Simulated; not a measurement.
# AgCl: biaxial against axial strain, part 2 of 3

The task, for AgCl: map the energy over biaxial and axial strain.

DFT PBE, scalar-relativistic, plane waves, PAW. The steps go on from the part before.

**12. Point p = -0.030, q = -0.015**

Contents of input.yaml:

```yaml
crystal:
  lattice:
    - [0.0, 2.6899555, 2.73155275]
    - [2.6899555, 0.0, 2.73155275]
    - [2.6899555, 2.6899555, 0.0]
  atoms:
    - { symbol: Ag, position: [0.5, 0.5, 0.5] }
    - { symbol: Cl, position: [0.0, 0.0, 0.0] }
basis:
  ecutwfc: 420
kpoints:
  mp_grid: { grid: [8, 8, 8] }
hamiltonian:
  xc: pbe
scf:
  occupations: { method: gaussian, width: 0.05 }
output:
  forces: true
  stress: true
  eigenvalues: true
```

Run with:

```console
$ dft run input.yaml --threads 1 --pin off --max-ram 2560MiB --backend cpu --events-out ev --progress --plain --runs-dir out
```

Standard output (excerpt; [...] marks lines left out):

```text
Warning: RAYON_NUM_THREADS=1 ignored (pool sized by the plan → 1); use --threads N
[...]
Pseudopotentials: kind: paw
Pseudopotential: Ag, paw, valence charge 19, recommended cutoff 420 eV (normal), Ag.paw
Pseudopotential: Cl, paw, valence charge 7, recommended cutoff 420 eV (normal), Cl.paw
Functional definition: PBE
[...]
Crystal: 2 atoms, lattice volume = 39.530 Å³
[...]
  atom   2  Cl    -0.00000000     0.00000000    -0.00000000
[...]
--- Stress (GPa, compression-positive) ---
        6.534522       0.000000       0.000000
        0.000000       6.534522       0.000000
        0.000000       0.000000       5.732847
  P = ⅓ Tr σ = 6.2673 GPa (62.673 kbar)
--- Band table (eV; the first three rows and the last of 59) ---
  k-point 0: bands = ["-80.5138", "-44.0518", "-44.0518", "-44.0503", "-6.2379", "6.6394", "6.6845", "6.6845", "6.7118", "6.7171", "6.7863", "6.7863", "6.8381", "10.3543", "20.0635", "20.1017", "20.1017"]
[...]
```

Run time: 1.7 s. Hardware: 1 thread of Arm Neoverse V2, shared host; peak memory 0.31 GiB.

**13. p = -0.030, q = 0.015**

Edit input.yaml of step 12 so:

```diff
@@ -2,4 +2,4 @@
   lattice:
-    - [0.0, 2.6899555, 2.73155275]
-    - [2.6899555, 0.0, 2.73155275]
+    - [0.0, 2.6899555, 2.81474725]
+    - [2.6899555, 0.0, 2.81474725]
     - [2.6899555, 2.6899555, 0.0]
```

Run with:

```console
$ dft run input.yaml --threads 1 --pin off --max-ram 2560MiB --backend cpu --events-out ev --progress --plain --runs-dir out
```

Standard output (excerpt; [...] marks lines left out):

```text
[...]
SCF converged after 6 iterations
Free energy (F): -8670.849889 eV
[...]
E sigma→0 (E₀):  -8670.849889 eV
Fermi energy:    9.445310 eV
[...]
--- Forces (eV/Å), atoms counted from 1 ---
  atom   1  Ag     0.00000000     0.00000000     0.00000000
  atom   2  Cl    -0.00000000    -0.00000000     0.00000000
[...]
--- Stress (GPa, compression-positive) ---
        5.052740       0.000000       0.000000
        0.000000       5.052740       0.000000
        0.000000       0.000000       3.182560
  P = ⅓ Tr σ = 4.4293 GPa (44.293 kbar)
--- Band table (eV; the first three rows and the last of 59) ---
  k-point 0: bands = ["-80.9553", "-44.4927", "-44.4927", "-44.4911", "-6.5717", "6.1760", "6.2941", "6.3000", "6.3000", "6.3054", "6.3369", "6.3369", "6.4783", "9.8249", "19.4997", "19.6234", "19.6234"]
[...]
```

It took 1.7 s on 1 thread of Arm Neoverse V2, shared host; peak memory 0.31 GiB.

**14. p = -0.015, q = -0.030**

Edit input.yaml of step 13 so:

```diff
@@ -2,5 +2,5 @@
   lattice:
-    - [0.0, 2.6899555, 2.81474725]
-    - [2.6899555, 0.0, 2.81474725]
-    - [2.6899555, 2.6899555, 0.0]
+    - [0.0, 2.73155275, 2.6899555]
+    - [2.73155275, 0.0, 2.6899555]
+    - [2.73155275, 2.73155275, 0.0]
   atoms:
```

Run with:

```console
$ dft run input.yaml --threads 1 --pin off --max-ram 2560MiB --backend cpu --events-out ev --progress --plain --runs-dir out
```

Standard output (excerpt; [...] marks lines left out):

```text
[...]
SCF converged after 6 iterations
Free energy (F): -8670.838796 eV
[...]
E sigma→0 (E₀):  -8670.838796 eV
Fermi energy:    9.647524 eV
[...]
--- Forces (eV/Å), atoms counted from 1 ---
  atom   1  Ag     0.00000000     0.00000000    -0.00000000
  atom   2  Cl    -0.00000000     0.00000000     0.00000000
[...]
--- Stress (GPa, compression-positive) ---
        4.954470       0.000000       0.000000
        0.000000       4.954470       0.000000
        0.000000       0.000000       5.665928
  P = ⅓ Tr σ = 5.1916 GPa (51.916 kbar)
--- Band table (eV; the first three rows and the last of 59) ---
  k-point 0: bands = ["-80.7376", "-44.2762", "-44.2742", "-44.2742", "-6.4053", "6.4472", "6.4472", "6.4905", "6.5025", "6.5087", "6.5541", "6.6086", "6.6086", "10.0732", "19.8084", "19.8084", "19.8464"]
[...]
```

It took 1.7 s on 1 thread of Arm Neoverse V2, shared host; peak memory 0.31 GiB.

**15. At p = -0.015, q = 0.000**

Edit input.yaml of step 14 so:

```diff
@@ -2,4 +2,4 @@
   lattice:
-    - [0.0, 2.73155275, 2.6899555]
-    - [2.73155275, 0.0, 2.6899555]
+    - [0.0, 2.73155275, 2.77315]
+    - [2.73155275, 0.0, 2.77315]
     - [2.73155275, 2.73155275, 0.0]
```

Run with:

```console
$ dft run input.yaml --threads 1 --pin off --max-ram 2560MiB --backend cpu --events-out ev --progress --plain --runs-dir out
```

Standard output (excerpt; [...] marks lines left out):

```text
[...]
SCF converged after 6 iterations
Free energy (F): -8670.871404 eV
[...]
E sigma→0 (E₀):  -8670.871404 eV
Fermi energy:    9.105037 eV
[...]
--- Forces (eV/Å), atoms counted from 1 ---
  atom   1  Ag     0.00000000     0.00000000     0.00000000
  atom   2  Cl     0.00000000     0.00000000     0.00000000
[...]
--- Stress (GPa, compression-positive) ---
        3.450936       0.000000      -0.000000
        0.000000       3.450936      -0.000000
       -0.000000      -0.000000       2.920693
  P = ⅓ Tr σ = 3.2742 GPa (32.742 kbar)
--- Band table (eV; the first three rows and the last of 59) ---
  k-point 0: bands = ["-81.1738", "-44.7108", "-44.7108", "-44.7099", "-6.7304", "6.0292", "6.0688", "6.0688", "6.0955", "6.0999", "6.1620", "6.1620", "6.2119", "9.5319", "19.2741", "19.3153", "19.3153"]
[...]
```

Run time: 1.8 s. Hardware: 1 thread of Arm Neoverse V2, shared host; peak memory 0.31 GiB.

**16. p = -0.015, q = 0.030**

Edit input.yaml of step 15 so:

```diff
@@ -2,4 +2,4 @@
   lattice:
-    - [0.0, 2.73155275, 2.77315]
-    - [2.73155275, 0.0, 2.77315]
+    - [0.0, 2.73155275, 2.8563445]
+    - [2.73155275, 0.0, 2.8563445]
     - [2.73155275, 2.73155275, 0.0]
```

Run with:

```console
$ dft run input.yaml --threads 1 --pin off --max-ram 2560MiB --backend cpu --events-out ev --progress --plain --runs-dir out
```

Standard output (excerpt; [...] marks lines left out):

```text
[...]
SCF converged after 6 iterations
Free energy (F): -8670.886304 eV
[...]
E sigma→0 (E₀):  -8670.886304 eV
Fermi energy:    8.652982 eV
[...]
--- Forces (eV/Å), atoms counted from 1 ---
  atom   1  Ag     0.00000000    -0.00000000    -0.00000000
  atom   2  Cl     0.00000000     0.00000000    -0.00000000
[...]
--- Stress (GPa, compression-positive) ---
        2.218953       0.000000      -0.000000
        0.000000       2.218953      -0.000000
       -0.000000      -0.000000       1.045798
  P = ⅓ Tr σ = 1.8279 GPa (18.279 kbar)
--- Band table (eV; the first three rows and the last of 59) ---
  k-point 0: bands = ["-81.5925", "-45.1288", "-45.1288", "-45.1288", "-7.0456", "5.5914", "5.6982", "5.7002", "5.7002", "5.7074", "5.7412", "5.7412", "5.8773", "9.0409", "18.7374", "18.8685", "18.8685"]
[...]
```

Wall time 1.8 s (1 thread of Arm Neoverse V2, shared host); peak memory 0.32 GiB.

**17. Point p = 0.000, q = -0.015**

Edit input.yaml of step 16 so:

```diff
@@ -2,5 +2,5 @@
   lattice:
-    - [0.0, 2.73155275, 2.8563445]
-    - [2.73155275, 0.0, 2.8563445]
-    - [2.73155275, 2.73155275, 0.0]
+    - [0.0, 2.77315, 2.73155275]
+    - [2.77315, 0.0, 2.73155275]
+    - [2.77315, 2.77315, 0.0]
   atoms:
```

Run with:

```console
$ dft run input.yaml --threads 1 --pin off --max-ram 2560MiB --backend cpu --events-out ev --progress --plain --runs-dir out
```

Standard output (excerpt; [...] marks lines left out):

```text
[...]
SCF converged after 6 iterations
Free energy (F): -8670.882586 eV
[...]
E sigma→0 (E₀):  -8670.882586 eV
Fermi energy:    8.842396 eV
[...]
--- Forces (eV/Å), atoms counted from 1 ---
  atom   1  Ag     0.00000000     0.00000000     0.00000000
  atom   2  Cl     0.00000000     0.00000000     0.00000000
[...]
--- Stress (GPa, compression-positive) ---
        2.271144       0.000000       0.000000
        0.000000       2.271144       0.000000
        0.000000       0.000000       2.727803
  P = ⅓ Tr σ = 2.4234 GPa (24.234 kbar)
--- Band table (eV; the first three rows and the last of 59) ---
  k-point 0: bands = ["-81.3864", "-44.9238", "-44.9225", "-44.9225", "-6.8884", "5.8445", "5.8445", "5.8825", "5.8959", "5.9009", "5.9448", "5.9971", "5.9971", "9.2716", "19.0361", "19.0361", "19.0770"]
[...]
```

Wall time 1.8 s (1 thread of Arm Neoverse V2, shared host); peak memory 0.31 GiB.

**18. At p = 0.000, q = 0.015**

Edit input.yaml of step 17 so:

```diff
@@ -2,4 +2,4 @@
   lattice:
-    - [0.0, 2.77315, 2.73155275]
-    - [2.77315, 0.0, 2.73155275]
+    - [0.0, 2.77315, 2.81474725]
+    - [2.77315, 0.0, 2.81474725]
     - [2.77315, 2.77315, 0.0]
```

Run with:

```console
$ dft run input.yaml --threads 1 --pin off --max-ram 2560MiB --backend cpu --events-out ev --progress --plain --runs-dir out
```

Standard output (excerpt; [...] marks lines left out):

```text
[...]
SCF converged after 6 iterations
Free energy (F): -8670.895739 eV
[...]
E sigma→0 (E₀):  -8670.895739 eV
Fermi energy:    8.336507 eV
[...]
--- Forces (eV/Å), atoms counted from 1 ---
  atom   1  Ag     0.00000000     0.00000000    -0.00000000
  atom   2  Cl    -0.00000000     0.00000000    -0.00000000
[...]
--- Stress (GPa, compression-positive) ---
        1.016687       0.000000       0.000000
        0.000000       1.016687       0.000000
        0.000000       0.000000       0.701781
  P = ⅓ Tr σ = 0.9117 GPa (9.117 kbar)
--- Band table (eV; the first three rows and the last of 59) ---
  k-point 0: bands = ["-81.8005", "-45.3369", "-45.3369", "-45.3366", "-7.1955", "5.4464", "5.4811", "5.4811", "5.5074", "5.5110", "5.5791", "5.5791", "5.6270", "8.7700", "18.5319", "18.5755", "18.5755"]
[...]
```

Run time: 1.9 s. Hardware: 1 thread of Arm Neoverse V2, shared host; peak memory 0.32 GiB.

**19. At p = 0.015, q = -0.030**

Edit input.yaml of step 18 so:

```diff
@@ -2,5 +2,5 @@
   lattice:
-    - [0.0, 2.77315, 2.81474725]
-    - [2.77315, 0.0, 2.81474725]
-    - [2.77315, 2.77315, 0.0]
+    - [0.0, 2.81474725, 2.6899555]
+    - [2.81474725, 0.0, 2.6899555]
+    - [2.81474725, 2.81474725, 0.0]
   atoms:
```

Run with:

```console
$ dft run input.yaml --threads 1 --pin off --max-ram 2560MiB --backend cpu --events-out ev --progress --plain --runs-dir out
```

Standard output (excerpt; [...] marks lines left out):

```text
[...]
SCF converged after 6 iterations
Free energy (F): -8670.886128 eV
[...]
E sigma→0 (E₀):  -8670.886128 eV
Fermi energy:    8.649003 eV
[...]
--- Forces (eV/Å), atoms counted from 1 ---
  atom   1  Ag     0.00000000    -0.00000000     0.00000000
  atom   2  Cl    -0.00000000    -0.00000000    -0.00000000
[...]
--- Stress (GPa, compression-positive) ---
        1.435788       0.000000       0.000000
        0.000000       1.435788      -0.000000
        0.000000       0.000000       2.640992
  P = ⅓ Tr σ = 1.8375 GPa (18.375 kbar)
--- Band table (eV; the first three rows and the last of 59) ---
  k-point 0: bands = ["-81.5936", "-45.1333", "-45.1281", "-45.1281", "-7.0462", "5.6266", "5.6266", "5.6777", "5.6928", "5.7104", "5.7362", "5.8407", "5.8407", "9.0425", "18.7852", "18.7852", "18.9068"]
[...]
```

It took 1.7 s on 1 thread of Arm Neoverse V2, shared host; peak memory 0.32 GiB.

**20. Point p = 0.015, q = 0.000**

Edit input.yaml of step 19 so:

```diff
@@ -2,4 +2,4 @@
   lattice:
-    - [0.0, 2.81474725, 2.6899555]
-    - [2.81474725, 0.0, 2.6899555]
+    - [0.0, 2.81474725, 2.77315]
+    - [2.81474725, 0.0, 2.77315]
     - [2.81474725, 2.81474725, 0.0]
```

Run with:

```console
$ dft run input.yaml --threads 1 --pin off --max-ram 2560MiB --backend cpu --events-out ev --progress --plain --runs-dir out
```

Standard output (excerpt; [...] marks lines left out):

```text
[...]
SCF converged after 6 iterations
Free energy (F): -8670.898064 eV
[...]
E sigma→0 (E₀):  -8670.898064 eV
Fermi energy:    8.091472 eV
[...]
--- Forces (eV/Å), atoms counted from 1 ---
  atom   1  Ag     0.00000000    -0.00000000    -0.00000000
  atom   2  Cl    -0.00000000     0.00000000     0.00000000
[...]
--- Stress (GPa, compression-positive) ---
        0.158998       0.000000      -0.000000
        0.000000       0.158998      -0.000000
       -0.000000      -0.000000       0.413527
  P = ⅓ Tr σ = 0.2438 GPa (2.438 kbar)
--- Band table (eV; the first three rows and the last of 59) ---
  k-point 0: bands = ["-82.0026", "-45.5392", "-45.5386", "-45.5386", "-7.3448", "5.2688", "5.2688", "5.3021", "5.3168", "5.3209", "5.3758", "5.4260", "5.4260", "8.5286", "18.3095", "18.3095", "18.3528"]
[...]
```

Wall time 1.9 s (1 thread of Arm Neoverse V2, shared host); peak memory 0.32 GiB.

**21. Point p = 0.015, q = 0.030**

Edit input.yaml of step 20 so:

```diff
@@ -2,4 +2,4 @@
   lattice:
-    - [0.0, 2.81474725, 2.77315]
-    - [2.81474725, 0.0, 2.77315]
+    - [0.0, 2.81474725, 2.8563445]
+    - [2.81474725, 0.0, 2.8563445]
     - [2.81474725, 2.81474725, 0.0]
```

Run with:

```console
$ dft run input.yaml --threads 1 --pin off --max-ram 2560MiB --backend cpu --events-out ev --progress --plain --runs-dir out
```

Standard output (excerpt; [...] marks lines left out):

```text
[...]
SCF converged after 6 iterations
Free energy (F): -8670.895070 eV
[...]
E sigma→0 (E₀):  -8670.895070 eV
Fermi energy:    7.619071 eV
[...]
--- Forces (eV/Å), atoms counted from 1 ---
  atom   1  Ag     0.00000000     0.00000000    -0.00000000
  atom   2  Cl    -0.00000000     0.00000000     0.00000000
[...]
--- Stress (GPa, compression-positive) ---
       -0.888729       0.000000       0.000000
        0.000000      -0.888729       0.000000
        0.000000       0.000000      -1.033416
  P = ⅓ Tr σ = -0.9370 GPa (-9.370 kbar)
--- Band table (eV; the first three rows and the last of 59) ---
  k-point 0: bands = ["-82.3971", "-45.9332", "-45.9330", "-45.9330", "-7.6349", "4.8888", "4.9192", "4.9192", "4.9454", "4.9480", "5.0346", "5.0346", "5.0805", "8.0632", "17.8334", "17.8789", "17.8789"]
[...]
```

Wall time 2 s (1 thread of Arm Neoverse V2, shared host); peak memory 0.32 GiB.

**22. At p = 0.030, q = -0.015**

Edit input.yaml of step 21 so:

```diff
@@ -2,5 +2,5 @@
   lattice:
-    - [0.0, 2.81474725, 2.8563445]
-    - [2.81474725, 0.0, 2.8563445]
-    - [2.81474725, 2.81474725, 0.0]
+    - [0.0, 2.8563445, 2.73155275]
+    - [2.8563445, 0.0, 2.73155275]
+    - [2.8563445, 2.8563445, 0.0]
   atoms:
```

Run with:

```console
$ dft run input.yaml --threads 1 --pin off --max-ram 2560MiB --backend cpu --events-out ev --progress --plain --runs-dir out
```

Standard output (excerpt; [...] marks lines left out):

```text
[...]
SCF converged after 6 iterations
Free energy (F): -8670.895577 eV
[...]
E sigma→0 (E₀):  -8670.895577 eV
Fermi energy:    7.910226 eV
[...]
--- Forces (eV/Å), atoms counted from 1 ---
  atom   1  Ag     0.00000000     0.00000000     0.00000000
  atom   2  Cl    -0.00000000     0.00000000     0.00000000
[...]
--- Stress (GPa, compression-positive) ---
       -0.417361       0.000000       0.000000
        0.000000      -0.417361       0.000000
        0.000000       0.000000       0.212187
  P = ⅓ Tr σ = -0.2075 GPa (-2.075 kbar)
--- Band table (eV; the first three rows and the last of 59) ---
  k-point 0: bands = ["-82.1995", "-45.7376", "-45.7344", "-45.7344", "-7.4938", "5.0629", "5.0629", "5.1242", "5.1245", "5.1384", "5.1588", "5.2803", "5.2803", "8.3154", "18.0700", "18.0700", "18.1986"]
[...]
```

Run time: 1.9 s. Hardware: 1 thread of Arm Neoverse V2, shared host; peak memory 0.32 GiB.

(Continued in part 3 of 3.)
